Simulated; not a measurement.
# ZrC: response to strain, part 2 of 2

Aim: deform ZrC (zz strain of +3 %) and compute stress, forces and field gradients with LAPW, PAW and all-electron datasets made for the crystal.

DFT PBE; a database cell (COD). «Crystal datasets» are all-electron PAW datasets made for this crystal.

### 5 Datasets made for this crystal

input.yaml

```yaml
crystal:
  lattice:
    - [0.0, 2.35021, 2.4207163]
    - [2.35021, 0.0, 2.4207163]
    - [2.35021, 2.35021, 0.0]
  atoms:
    - { symbol: Zr, position: [0.5, 0.5, 0.5] }
    - { symbol: C, position: [0.0, 0.0, 0.0] }
kpoints:
  mp_grid: { grid: [15, 15, 15] }
scf:
  occupations: { method: fermi_dirac, width: 0.05 }
hamiltonian:
  xc: pbe
  pseudopotentials: { kind: all_electron, datasets: crystal }
output:
  forces: true
  stress: true
  eigenvalues: true
  efg: { contact_densities: true }
```

Started as:

```sh
> dft run input.yaml --threads 1 --pin off --max-ram 3072MiB --backend cpu --events-out ev --progress --plain --runs-dir out
```

The log of the run:

```text
hamiltonian.pseudopotentials.datasets: crystal makes datasets for this crystal and solves the spheres of its atoms anew in each pass: cutoff 280.0 eV, the density's 1120.0 eV; for an error of 0.50 meV an atom under PBE, 1.0 meV for the cell; an energy difference from a run of another recipe may be off by several times the error for the cell, under r2SCAN by more, where some 0.1 meV an atom stays at smaller errors; C in spheres of 1.048 Å, 4 of its electrons in bands; Zr in spheres of 1.296 Å, 12 of its electrons in bands
Zr: output.efg is read without spin–orbit coupling, which moves field gradients at and beside such atoms by some per cent and up to a factor of two; PAW files take it under magnetization.noncollinear and magnetization.spin_orbit
Engine: dft
Pseudopotentials: kind: all_electron
Pseudopotential: Zr, paw, valence charge 12, recommended cutoff 280 eV (normal), Koelling and Harmon's equation, gaussian nucleus
Pseudopotential: C, paw, valence charge 4, recommended cutoff 280 eV (normal), Koelling and Harmon's equation, gaussian nucleus
Functional definition: PBE
  parameter kappa = 0.804
  parameter beta = 0.06672455060314922
  exchange = pbe_x(kappa = kappa, mu = beta*pi^2/3)
  correlation = pbe_c(beta = beta)
Crystal: 2 atoms, lattice volume = 26.742 Å³
Basis set: ecut = 280 eV, 283 PW (Γ), exchange–correlation on 40×40×40 points (8 copies of the dense FFT grid, shifted against one another)
Bands: 12, of which v1, the nominal top of the filled ones, is band 8 counted from 1 (7 counted from 0)
Symmetry: 16 space group operations
Space group: I4/mmm (ITA 139), of the structure as read, at distance tolerance 3.0e-5 Å
k-points: 288 of 3375
Non-local potential: Zr, projectors of the file, l = 0: 2, l = 1: 2, l = 2: 2
Non-local potential: C, projectors of the file, l = 0: 1, l = 1: 2
PAW form: soft (Blöchl's): semilocal exchange-correlation on the pseudo side does not see the compensation charge
PAW one-centre angular grid: Zr, 590 points (default); XC on its mesh's 1873 points in the sphere
PAW one-centre angular grid: C, 110 points (default); XC on its mesh's 1985 points in the sphere
Initial density: superposition of atomic densities (neutral atoms: chi_scale 0, normalization atom)
Initial wavefunctions: pseudopotential atomic-orbital guess
Functional: x = pbe(κ = 0.804, μ = 0.2195149727645171), c = pbe(β = 0.06672455060314922)
iter 1 solved again at ethr=5.55e-2 eV; its pass at ethr=1.00e-1 eV (dr2=8.87e0 eV) is discarded
SCF iter   1: F=—  HF=-98967.417463 eV  |F-HF|=—  |Δ(HF+E_count)|=         —  Δρ=1.48e-1  dr2=8.81e0  ethr=5.55e-2  ⟨swp⟩=2.0  Hψ=17830  notcnv=0
preconditioner: auto → none  [metal: Δε(μ)=0.055 eV  Ē_g=18.178 eV  σ=0.050 eV  W_gap=0.26  n_scr=8 (ndim 8)  ℏωp=26.9 eV  f_vac=0.000  D(μ)=0.07/eV (n_scr^D=0)  sad-step TF]
iter 2 solved again at ethr=3.63e-3 eV; its pass at ethr=5.50e-2 eV (dr2=5.80e-1 eV) is discarded
SCF iter   2: F=—  HF=-98965.753617 eV  |F-HF|=—  |Δ(HF+E_count)|=    1.66e0  Δρ=3.73e-2  dr2=5.21e-1  ethr=3.63e-3  ⟨swp⟩=2.9  Hψ=14837  notcnv=0  defer=11
eigensolver tolerance schedule: the retry pair's looser diagonalisation over-reported the residual by 0.11 of it (diagonalisation noise at 0.12 of the residual, at the tolerance the schedule requests for it); recorded, not acted on — ethr = c·dr2/N_el stays at c = 1.0e-1
SCF iter   3: F=—  HF=-98965.669447 eV  |F-HF|=—  |Δ(HF+E_count)|=   8.42e-2  Δρ=2.37e-2  dr2=1.21e-1  ethr=3.26e-3  ⟨swp⟩=3.3  Hψ=9187  notcnv=0  defer=6
SCF iter   4: F=—  HF=-98965.670840 eV  |F-HF|=—  |Δ(HF+E_count)|=   1.39e-3  Δρ=8.01e-3  dr2=1.15e-2  ethr=7.55e-4  ⟨swp⟩=3.0  Hψ=7716  notcnv=0  defer=3
SCF iter   5: F=—  HF=-98965.669092 eV  |F-HF|=—  |Δ(HF+E_count)|=   1.75e-3  Δρ=2.52e-3  dr2=1.77e-3  ethr=7.19e-5  ⟨swp⟩=3.0  Hψ=9511  notcnv=0  defer=2
SCF iter   6: F=—  HF=-98965.669802 eV  |F-HF|=—  |Δ(HF+E_count)|=   7.10e-4  Δρ=5.16e-4  dr2=4.62e-5  ethr=1.11e-5  ⟨swp⟩=3.0  Hψ=6326  notcnv=0  defer=2
SCF iter   7: F=—  HF=-98965.669804 eV  |F-HF|=—  |Δ(HF+E_count)|=   1.90e-6  Δρ=9.14e-5  dr2=1.28e-6  ethr=2.89e-7  ⟨swp⟩=3.1  Hψ=9238  notcnv=0  defer=1
SCF iter   8: F=-98965.669804 eV  HF=-98965.669804 eV  |F-HF|=1.66e-9  |Δ(HF+E_count)|=   5.00e-7  Δρ=1.05e-5  dr2=1.23e-8  ethr=7.99e-9  ⟨swp⟩=3.1  Hψ=6786  notcnv=0  defer=1
SCF 1 converged in 8 iterations: F = -98965.669803 eV  dr2 = 1.23e-8
  Residual-converged pass: ⟨swp⟩=4.5  Hψ=9504  notcnv=0  max |occ|·‖R‖ = 5.2e-6 eV (tolerance 5.3e-6 eV)  dr2=1.15e-8  dr2_onsite=7.65e-9  max |Δocc| = 4.4e-9
SCF converged after 8 iterations
Free energy (F): -98965.669803 eV
Harris-Foulkes:  -98965.669803 eV  (|F-HF|=1.66e-9)
Internal energy: -98965.667345 eV  (E = F + TS)
E sigma→0 (E₀):  -98965.668574 eV
Entropy (-TS):   -0.002458 eV (-1.229 meV/atom)
Past the cutoff: the bands carry plane waves up to 1.75 times it, of which those up to 1.5 times it add -0.000367 eV an atom, each by itself; the spheres take 0.000162 eV an atom off the energy for waves past 1.75 times it
By the cutoff:   a pressure is off by up to 0.006 GPa (1.2 times the spheres' own share and the shells' term, over an atom's volume, and 0.004 GPa: a bound that held against runs at twice the plane waves)
Past the cutoffs: a stress includes 0.0016 GPa for waves and charges beyond them, in addition to the slope of what the spheres take
In the spheres:  the bands' charges fall short by 5.8e-7 e at most (sound up to 1e-3)
Fermi energy:    15.974823 eV
--- Per-component energies (eV) ---
  The terms above E_closure are by the made datasets' own strengths, without shells solved beside the bands.
--- Forces (eV/Å), atoms counted from 1 ---
  atom   1  Zr     0.00000000    -0.00000000    -0.00000000
  atom   2  C     -0.00000000    -0.00000000     0.00000000
  max |Σ_I F_I| component: 2.21e-29 eV/Å
--- Stress (GPa, compression-positive) ---
       -1.748649       0.000000       0.000000
        0.000000      -1.748649       0.000000
        0.000000       0.000000     -10.697072
  P = ⅓ Tr σ = -4.7315 GPa (-47.315 kbar)
--- PAW observables at the nuclei: V_zz in 10²¹ V/m², potentials from the cell's mean, atoms counted from 1 ---
  atom   1  Zr V_zz =    +4.414091   η = 0.0000   by run symmetry: allowed
            electrostatic potential = -5929.134024 V   contact ρ = 490586.158210 e/Å³
  atom   2  C  V_zz =    +0.365847   η = 0.0000   by run symmetry: allowed
            electrostatic potential = -423.023688 V   contact ρ = 869.904789 e/Å³
--- Band table (eV; the first three rows and the last of 288) ---
  k-point 0: bands = ["-32.2315", "-9.9837", "-9.9533", "-9.9533", "4.7746", "16.8169", "16.8770", "16.9500", "16.9500", "17.1593"]
  k-point 1: bands = ["-32.2277", "-10.0052", "-9.9713", "-9.9557", "4.8712", "16.1062", "16.2562", "16.3933", "17.2203", "17.3540"]
  k-point 2: bands = ["-32.2169", "-10.0990", "-9.9878", "-9.9625", "5.1505", "15.1042", "15.4547", "15.5757", "17.5422", "17.6487"]
  k-point 287: bands = ["-32.1209", "-10.6230", "-10.2040", "-10.1811", "5.9950", "13.6597", "14.2346", "15.8973", "16.2001", "20.5765"]
```

Wall time 12 s (1 thread of Intel Xeon 6975P-C (Granite Rapids), shared host); peak memory 0.64 GiB.

In short: pressure -4.73 GPa; no gap; Vzz Zr1 4.41 (η = 0.00), C2 0.37 (η = 0.00) (10²¹ V/m²).

### 6 Stress and forces compared

Stress (GPa, compression positive):

| method | xx | yy | zz | yz | xz | xy |
| --- | --- | --- | --- | --- | --- | --- |
| LAPW | -1.75 | -1.75 | -10.70 | 0.00 | 0.00 | 0.00 |
| PAW | -1.81 | -1.81 | -10.76 | 0.00 | 0.00 | 0.00 |
| crystal datasets | -1.75 | -1.75 | -10.70 | 0.00 | 0.00 | 0.00 |

```
          method  pressure (GPa)  Vzz Zr1 (10²¹ V/m²)  Vzz C2 (10²¹ V/m²)  SCF cycles, all passes
            LAPW           -4.73                    –                   –                      10
             PAW           -4.79                 4.42                0.37                       6
crystal datasets           -4.73                 4.41                0.37                       8
```

### 7 What came out

This closing draws on all 2 parts.

```
                                 quantity                                              value
                                 pressure  LAPW -4.73, PAW -4.79, crystal datasets -4.73 GPa
largest shear or deviatoric stress (LAPW)                                           5.97 GPa
```

**Reading.** The largest part of the stress beyond the pressure is 5.97 GPa in size, in the zz component; the atoms are carried along and not relaxed. No run of the undeformed cell stands beside it, so the pressure holds what the given cell had before the change. PAW: stress within 0.06 GPa of LAPW. Crystal datasets: stress within 0.01 GPa of LAPW.
